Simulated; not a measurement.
# GaP₂H (singlet): PBE, BLYP, r2SCAN, PBE0, B3LYP, wB97M-V, B2PLYP over vertical spin and charge gaps and displaced geometries, cc-pVDZ, part 2 of 3

Gaussian basis; cc-pVDZ, all electrons in the functionals, frozen cores in the correlation of double hybrids and RPA.

## Step 14: PBE0, charge 0, singlet

Contents of in.yaml:

```yaml
crystal:
  periodic: [false, false, false]
  atoms:
    - {symbol: Ga, position_ang: [0.000000, -0.076559, 1.127333]}
    - {symbol: P, position_ang: [0.000000, 1.104224, -1.109985]}
    - {symbol: P, position_ang: [0.000000, -0.894896, -1.338266]}
    - {symbol: H, position_ang: [0.000000, -1.136760, -2.747692]}
basis:
  gaussian: {orbitals: cc-pVDZ}
magnetization: {spin_polarized: true, initial_magnetization: 0}
hamiltonian: {xc: {name: PBE0}}
output: {orbitals: {seedname: orbitals}}
```

Command:

```console
$ dft run in.yaml --threads 1 --pin off --events-out ev --progress --plain --max-ram 2393MiB
```

Standard output, shortened:

```text
Functional definition: PBE0
  name "PBE0"
  cite "Adamo & Barone, J. Chem. Phys. 110, 6158 (1999) doi:10.1063/1.478522"
  cite "Perdew, Burke & Ernzerhof, Phys. Rev. Lett. 77, 3865 (1996) doi:10.1103/PhysRevLett.77.3865"
  parent pbe
[...]
753 factors; integrals over basis functions are off by at most 1.2e-3 eV
[...]
mean field -70956.64942163 eV, -2607.6087701005 hartree, gradient 2.6e-5 eV, S^2 0.000000; 2 other end points of the search recorded, 0 dependent functions left out
reference -70956.64944435 eV, -2607.6087709353 hartree; 31, 31 occupied and 37, 37 virtual orbitals, 753 factors
Total energy: -70956.64944435 eV, -2607.6087709353 hartree
```

It took 5 s on 1 thread of Arm Neoverse V2, shared host.

From the report: ⟨S²⟩ of the determinant 0.000 (pure singlet: 0.00).

## Step 15: PBE0, charge 0, triplet

in.yaml: that of step 14 with these lines changed.

```diff
@@ -9,3 +9,3 @@
   gaussian: {orbitals: cc-pVDZ}
-magnetization: {spin_polarized: true, initial_magnetization: 0}
+magnetization: {spin_polarized: true, initial_magnetization: 2}
 hamiltonian: {xc: {name: PBE0}}
```

Same command.

Standard output, shortened:

```text
Functional definition: PBE0
  name "PBE0"
  cite "Adamo & Barone, J. Chem. Phys. 110, 6158 (1999) doi:10.1063/1.478522"
  cite "Perdew, Burke & Ernzerhof, Phys. Rev. Lett. 77, 3865 (1996) doi:10.1103/PhysRevLett.77.3865"
  parent pbe
[...]
753 factors; integrals over basis functions are off by at most 1.2e-3 eV
[...]
mean field -70955.37856796 eV, -2607.5620670894 hartree, gradient 3.0e-5 eV, S^2 2.020985; 2 other end points of the search recorded, 0 dependent functions left out
reference -70955.37859159 eV, -2607.5620679577 hartree; 32, 30 occupied and 36, 38 virtual orbitals, 753 factors
Total energy: -70955.37859159 eV, -2607.5620679577 hartree
```

It took 6 s on 1 thread of Arm Neoverse V2, shared host.

From the report: ⟨S²⟩ of the determinant 2.021 (pure triplet: 2.00).

From charge 0, singlet: +29.3 kcal/mol.

Orbitals, density, ELF and potential are computed afterwards from the orbital file.

Frontier orbitals at PBE0/cc-pVDZ (alpha spin), with the share of their density that lies nearest to each atom:

```csv
orbital,energy (eV),lies on
HOMO-1,-6.84,P2 52 %; Ga1 34 %; P3 9 %
HOMO,-4.51,"P2, P3 about 45 % each; H4 7 %"
LUMO,-1.90,Ga1 87 %; P2 8 %
```

ELF in a plane through or near 4 of the atoms.

Ten even steps from '0' (0.00) to '9' (1.00):
```
0000000000000000000000000000
0000000000000000000000000000
0000000000000000000112100000
0000000000012210001356521000
0000000000345641003689986300
0000000002578873123457899710
0000012334678885221223599940
0000168988513176213663379961
0000399999336345215554269951
0000499999526134213672268941
0000399999644675331122368720
0000057764358732464333455300
0000012211257343166432221000
0000000000256177267520000000
0000000000256513587520000000
0000000000246888886420000000
0000000000124777763200000000
0000000000012455532100000000
0000000000000111110000000000
0000000000000000000000000000
```
The map spans 9.3 Å across and 7.8 Å up, centred on the molecule. Atoms in the plane (x, y in Å): Ga1 (2.1, 0.6), P2 (0.4, -1.3), P3 (-0.5, 0.5), H4 (-1.9, 0.2).

On the surface of density 0.002 e/bohr³ the electrostatic potential runs from -0.70 V near P2 to 1.59 V near Ga1.

The spin density lies nearest to P2 52 %; P3 26 %; Ga1 17 %.

## Step 16: PBE0, charge 1, doublet

in.yaml: that of step 15 with these lines changed.

```diff
@@ -9,3 +9,4 @@
   gaussian: {orbitals: cc-pVDZ}
-magnetization: {spin_polarized: true, initial_magnetization: 2}
+total_charge: 1
+magnetization: {spin_polarized: true, initial_magnetization: 1}
 hamiltonian: {xc: {name: PBE0}}
```

Same command.

Standard output, shortened:

```text
Functional definition: PBE0
  name "PBE0"
  cite "Adamo & Barone, J. Chem. Phys. 110, 6158 (1999) doi:10.1063/1.478522"
  cite "Perdew, Burke & Ernzerhof, Phys. Rev. Lett. 77, 3865 (1996) doi:10.1103/PhysRevLett.77.3865"
  parent pbe
[...]
753 factors; integrals over basis functions are off by at most 1.2e-3 eV
[...]
mean field -70948.91603739 eV, -2607.3245734717 hartree, gradient 1.2e-5 eV, S^2 0.770513; 2 other end points of the search recorded, 0 dependent functions left out
reference -70948.91606239 eV, -2607.3245743903 hartree; 31, 30 occupied and 37, 38 virtual orbitals, 753 factors
Total energy: -70948.91606239 eV, -2607.3245743903 hartree
```

It took 6 s on 1 thread of Arm Neoverse V2, shared host.

From the report: ⟨S²⟩ of the determinant 0.771 (pure doublet: 0.75).

From charge 0, singlet: +178.3 kcal/mol.

## Step 17: PBE0, displaced geometry v1

Contents of in.yaml:

```yaml
crystal:
  periodic: [false, false, false]
  atoms:
    - {symbol: Ga, position_ang: [-0.010385, -0.082718, 1.142671]}
    - {symbol: P, position_ang: [-0.011219, 1.081922, -1.105801]}
    - {symbol: P, position_ang: [0.036745, -0.857888, -1.376695]}
    - {symbol: H, position_ang: [-0.066031, -1.162566, -2.756318]}
basis:
  gaussian: {orbitals: cc-pVDZ}
magnetization: {spin_polarized: true, initial_magnetization: 0}
hamiltonian: {xc: {name: PBE0}}
output: {orbitals: {seedname: orbitals}}
```

The command is unchanged.

Standard output, shortened:

```text
Functional definition: PBE0
  name "PBE0"
  cite "Adamo & Barone, J. Chem. Phys. 110, 6158 (1999) doi:10.1063/1.478522"
  cite "Perdew, Burke & Ernzerhof, Phys. Rev. Lett. 77, 3865 (1996) doi:10.1103/PhysRevLett.77.3865"
  parent pbe
[...]
753 factors; integrals over basis functions are off by at most 9.8e-4 eV
[...]
mean field -70956.56627482 eV, -2607.6057145116 hartree, gradient 1.7e-5 eV, S^2 0.000000; 2 other end points of the search recorded, 0 dependent functions left out
reference -70956.56629752 eV, -2607.6057153457 hartree; 31, 31 occupied and 37, 37 virtual orbitals, 753 factors
Total energy: -70956.56629752 eV, -2607.6057153457 hartree
```

Wall time 5 s (1 thread of Arm Neoverse V2, shared host).

From the report: ⟨S²⟩ of the determinant 0.000 (pure singlet: 0.00).

From charge 0, singlet: +1.9 kcal/mol.

## Step 18: PBE0, displaced geometry v2

Contents of in.yaml:

```yaml
crystal:
  periodic: [false, false, false]
  atoms:
    - {symbol: Ga, position_ang: [0.059132, -0.072297, 1.123665]}
    - {symbol: P, position_ang: [-0.105742, 1.116860, -1.102059]}
    - {symbol: P, position_ang: [-0.029122, -0.914684, -1.338520]}
    - {symbol: H, position_ang: [0.053987, -1.211817, -2.729732]}
basis:
  gaussian: {orbitals: cc-pVDZ}
magnetization: {spin_polarized: true, initial_magnetization: 0}
hamiltonian: {xc: {name: PBE0}}
output: {orbitals: {seedname: orbitals}}
```

Launched as before.

Standard output, shortened:

```text
Functional definition: PBE0
  name "PBE0"
  cite "Adamo & Barone, J. Chem. Phys. 110, 6158 (1999) doi:10.1063/1.478522"
  cite "Perdew, Burke & Ernzerhof, Phys. Rev. Lett. 77, 3865 (1996) doi:10.1103/PhysRevLett.77.3865"
  parent pbe
[...]
753 factors; integrals over basis functions are off by at most 1.1e-3 eV
[...]
mean field -70956.64214235 eV, -2607.6085025920 hartree, gradient 2.2e-5 eV, S^2 0.000000; 2 other end points of the search recorded, 0 dependent functions left out
reference -70956.64216505 eV, -2607.6085034262 hartree; 31, 31 occupied and 37, 37 virtual orbitals, 753 factors
Total energy: -70956.64216505 eV, -2607.6085034262 hartree
```

Wall time 5.5 s (1 thread of Arm Neoverse V2, shared host).

From the report: ⟨S²⟩ of the determinant 0.000 (pure singlet: 0.00).

From charge 0, singlet: +0.2 kcal/mol.

## Step 19: B3LYP, charge 0, singlet

Contents of in.yaml:

```yaml
crystal:
  periodic: [false, false, false]
  atoms:
    - {symbol: Ga, position_ang: [0.000000, -0.076559, 1.127333]}
    - {symbol: P, position_ang: [0.000000, 1.104224, -1.109985]}
    - {symbol: P, position_ang: [0.000000, -0.894896, -1.338266]}
    - {symbol: H, position_ang: [0.000000, -1.136760, -2.747692]}
basis:
  gaussian: {orbitals: cc-pVDZ}
magnetization: {spin_polarized: true, initial_magnetization: 0}
hamiltonian: {xc: {name: B3LYP}}
```

Launched as before.

Standard output, shortened:

```text
Functional definition: B3LYP
  name "B3LYP"
  cite "Stephens, Devlin, Chabalowski & Frisch, J. Phys. Chem. 98, 11623 (1994) doi:10.1021/j100096a001"
  cite "Becke, Phys. Rev. A 38, 3098 (1988) doi:10.1103/PhysRevA.38.3098"
  cite "Lee, Yang & Parr, Phys. Rev. B 37, 785 (1988) doi:10.1103/PhysRevB.37.785"
  cite "Vosko, Wilk & Nusair, Can. J. Phys. 58, 1200 (1980) doi:10.1139/p80-159"
[...]
753 factors; integrals over basis functions are off by at most 1.2e-3 eV
[...]
mean field -70972.86425996 eV, -2608.2046544183 hartree, gradient 1.9e-5 eV, S^2 0.000000; 2 other end points of the search recorded, 0 dependent functions left out
reference -70972.86447349 eV, -2608.2046622655 hartree; 31, 31 occupied and 37, 37 virtual orbitals, 753 factors
Total energy: -70972.86447349 eV, -2608.2046622655 hartree
```

Wall time 5 s (1 thread of Arm Neoverse V2, shared host).

From the report: ⟨S²⟩ of the determinant 0.000 (pure singlet: 0.00).

## Step 20: B3LYP, charge 0, triplet

in.yaml: that of step 19 with these lines changed.

```diff
@@ -9,3 +9,3 @@
   gaussian: {orbitals: cc-pVDZ}
-magnetization: {spin_polarized: true, initial_magnetization: 0}
+magnetization: {spin_polarized: true, initial_magnetization: 2}
 hamiltonian: {xc: {name: B3LYP}}
```

Same command.

Standard output, shortened:

```text
Functional definition: B3LYP
  name "B3LYP"
  cite "Stephens, Devlin, Chabalowski & Frisch, J. Phys. Chem. 98, 11623 (1994) doi:10.1021/j100096a001"
  cite "Becke, Phys. Rev. A 38, 3098 (1988) doi:10.1103/PhysRevA.38.3098"
  cite "Lee, Yang & Parr, Phys. Rev. B 37, 785 (1988) doi:10.1103/PhysRevB.37.785"
  cite "Vosko, Wilk & Nusair, Can. J. Phys. 58, 1200 (1980) doi:10.1139/p80-159"
[...]
753 factors; integrals over basis functions are off by at most 1.2e-3 eV
[...]
mean field -70971.50544849 eV, -2608.1547190177 hartree, gradient 4.1e-5 eV, S^2 2.015703; 4 other end points of the search recorded, 0 dependent functions left out
reference -70971.50566078 eV, -2608.1547268194 hartree; 32, 30 occupied and 36, 38 virtual orbitals, 753 factors
Total energy: -70971.50566078 eV, -2608.1547268194 hartree
```

Run time: 5.5 s. Hardware: 1 thread of Arm Neoverse V2, shared host.

From the report: ⟨S²⟩ of the determinant 2.016 (pure triplet: 2.00).

From charge 0, singlet: +31.3 kcal/mol.

## Step 21: B3LYP, charge 1, doublet

in.yaml: that of step 20 with these lines changed.

```diff
@@ -9,3 +9,4 @@
   gaussian: {orbitals: cc-pVDZ}
-magnetization: {spin_polarized: true, initial_magnetization: 2}
+total_charge: 1
+magnetization: {spin_polarized: true, initial_magnetization: 1}
 hamiltonian: {xc: {name: B3LYP}}
```

Same command.

Standard output, shortened:

```text
Functional definition: B3LYP
  name "B3LYP"
  cite "Stephens, Devlin, Chabalowski & Frisch, J. Phys. Chem. 98, 11623 (1994) doi:10.1021/j100096a001"
  cite "Becke, Phys. Rev. A 38, 3098 (1988) doi:10.1103/PhysRevA.38.3098"
  cite "Lee, Yang & Parr, Phys. Rev. B 37, 785 (1988) doi:10.1103/PhysRevB.37.785"
  cite "Vosko, Wilk & Nusair, Can. J. Phys. 58, 1200 (1980) doi:10.1139/p80-159"
[...]
753 factors; integrals over basis functions are off by at most 1.2e-3 eV
[...]
mean field -70965.14445484 eV, -2607.9209568127 hartree, gradient 6.4e-5 eV, S^2 0.762197; 2 other end points of the search recorded, 0 dependent functions left out
reference -70965.14467133 eV, -2607.9209647687 hartree; 31, 30 occupied and 37, 38 virtual orbitals, 753 factors
Total energy: -70965.14467133 eV, -2607.9209647687 hartree
```

Run time: 4.8 s. Hardware: 1 thread of Arm Neoverse V2, shared host.

From the report: ⟨S²⟩ of the determinant 0.762 (pure doublet: 0.75).

From charge 0, singlet: +178.0 kcal/mol.

## Step 22: B3LYP, displaced geometry v1

Contents of in.yaml:

```yaml
crystal:
  periodic: [false, false, false]
  atoms:
    - {symbol: Ga, position_ang: [-0.010385, -0.082718, 1.142671]}
    - {symbol: P, position_ang: [-0.011219, 1.081922, -1.105801]}
    - {symbol: P, position_ang: [0.036745, -0.857888, -1.376695]}
    - {symbol: H, position_ang: [-0.066031, -1.162566, -2.756318]}
basis:
  gaussian: {orbitals: cc-pVDZ}
magnetization: {spin_polarized: true, initial_magnetization: 0}
hamiltonian: {xc: {name: B3LYP}}
```

Launched as before.

Standard output, shortened:

```text
Functional definition: B3LYP
  name "B3LYP"
  cite "Stephens, Devlin, Chabalowski & Frisch, J. Phys. Chem. 98, 11623 (1994) doi:10.1021/j100096a001"
  cite "Becke, Phys. Rev. A 38, 3098 (1988) doi:10.1103/PhysRevA.38.3098"
  cite "Lee, Yang & Parr, Phys. Rev. B 37, 785 (1988) doi:10.1103/PhysRevB.37.785"
  cite "Vosko, Wilk & Nusair, Can. J. Phys. 58, 1200 (1980) doi:10.1139/p80-159"
[...]
753 factors; integrals over basis functions are off by at most 9.8e-4 eV
[...]
mean field -70972.77549190 eV, -2608.2013922524 hartree, gradient 4.9e-5 eV, S^2 0.000000; 1 other end points of the search recorded, 0 dependent functions left out
reference -70972.77570536 eV, -2608.2014000967 hartree; 31, 31 occupied and 37, 37 virtual orbitals, 753 factors
Total energy: -70972.77570536 eV, -2608.2014000967 hartree
```

Run time: 4.2 s. Hardware: 1 thread of Arm Neoverse V2, shared host.

From the report: ⟨S²⟩ of the determinant 0.000 (pure singlet: 0.00).

From charge 0, singlet: +2.0 kcal/mol.

## Step 23: B3LYP, displaced geometry v2

Contents of in.yaml:

```yaml
crystal:
  periodic: [false, false, false]
  atoms:
    - {symbol: Ga, position_ang: [0.059132, -0.072297, 1.123665]}
    - {symbol: P, position_ang: [-0.105742, 1.116860, -1.102059]}
    - {symbol: P, position_ang: [-0.029122, -0.914684, -1.338520]}
    - {symbol: H, position_ang: [0.053987, -1.211817, -2.729732]}
basis:
  gaussian: {orbitals: cc-pVDZ}
magnetization: {spin_polarized: true, initial_magnetization: 0}
hamiltonian: {xc: {name: B3LYP}}
```

Same command.

Standard output, shortened:

```text
Functional definition: B3LYP
  name "B3LYP"
  cite "Stephens, Devlin, Chabalowski & Frisch, J. Phys. Chem. 98, 11623 (1994) doi:10.1021/j100096a001"
  cite "Becke, Phys. Rev. A 38, 3098 (1988) doi:10.1103/PhysRevA.38.3098"
  cite "Lee, Yang & Parr, Phys. Rev. B 37, 785 (1988) doi:10.1103/PhysRevB.37.785"
  cite "Vosko, Wilk & Nusair, Can. J. Phys. 58, 1200 (1980) doi:10.1139/p80-159"
[...]
753 factors; integrals over basis functions are off by at most 1.1e-3 eV
[...]
mean field -70972.86800909 eV, -2608.2047921963 hartree, gradient 1.8e-5 eV, S^2 0.000000; 2 other end points of the search recorded, 0 dependent functions left out
reference -70972.86822244 eV, -2608.2048000368 hartree; 31, 31 occupied and 37, 37 virtual orbitals, 753 factors
Total energy: -70972.86822244 eV, -2608.2048000368 hartree
```

It took 5 s on 1 thread of Arm Neoverse V2, shared host.

From the report: ⟨S²⟩ of the determinant 0.000 (pure singlet: 0.00).

From charge 0, singlet: -0.1 kcal/mol.

## Step 24: wB97M-V, charge 0, singlet

Contents of in.yaml:

```yaml
crystal:
  periodic: [false, false, false]
  atoms:
    - {symbol: Ga, position_ang: [0.000000, -0.076559, 1.127333]}
    - {symbol: P, position_ang: [0.000000, 1.104224, -1.109985]}
    - {symbol: P, position_ang: [0.000000, -0.894896, -1.338266]}
    - {symbol: H, position_ang: [0.000000, -1.136760, -2.747692]}
basis:
  gaussian: {orbitals: cc-pVDZ}
magnetization: {spin_polarized: true, initial_magnetization: 0}
hamiltonian: {xc: {name: wB97M-V}}
output: {orbitals: {seedname: orbitals}}
```

Launched as before.

Standard output, shortened:

```text
Functional definition: wB97M-V
  name "wB97M-V"
  cite "Mardirossian & Head-Gordon, J. Chem. Phys. 144, 214110 (2016) doi:10.1063/1.4952647"
  cite "Becke, J. Chem. Phys. 107, 8554 (1997) doi:10.1063/1.475007"
  cite "Vydrov & Van Voorhis, J. Chem. Phys. 133, 244103 (2010) doi:10.1063/1.3521275"
  # Of w^i u^j: cxij and so on, Table III.
[...]
  gx(w, u) = 1 - cx + cx01*u + cx10*w
[...]
753 factors; integrals over basis functions are off by at most 1.2e-3 eV
205 factors; integrals over basis functions are off by at most 7.8e-6 eV
[...]
mean field -70966.66877906 eV, -2607.9769746946 hartree, gradient 6.0e-5 eV, S^2 0.000000; 1 other end points of the search recorded, 0 dependent functions left out
reference -70966.66881496 eV, -2607.9769760140 hartree; 31, 31 occupied and 37, 37 virtual orbitals, 753 factors
Total energy: -70966.66881496 eV, -2607.9769760140 hartree
```

Wall time 19 s (1 thread of Arm Neoverse V2, shared host); peak memory 0.33 GiB.

From the report: ⟨S²⟩ of the determinant 0.000 (pure singlet: 0.00).

(Part 2 of 3 ends here.)
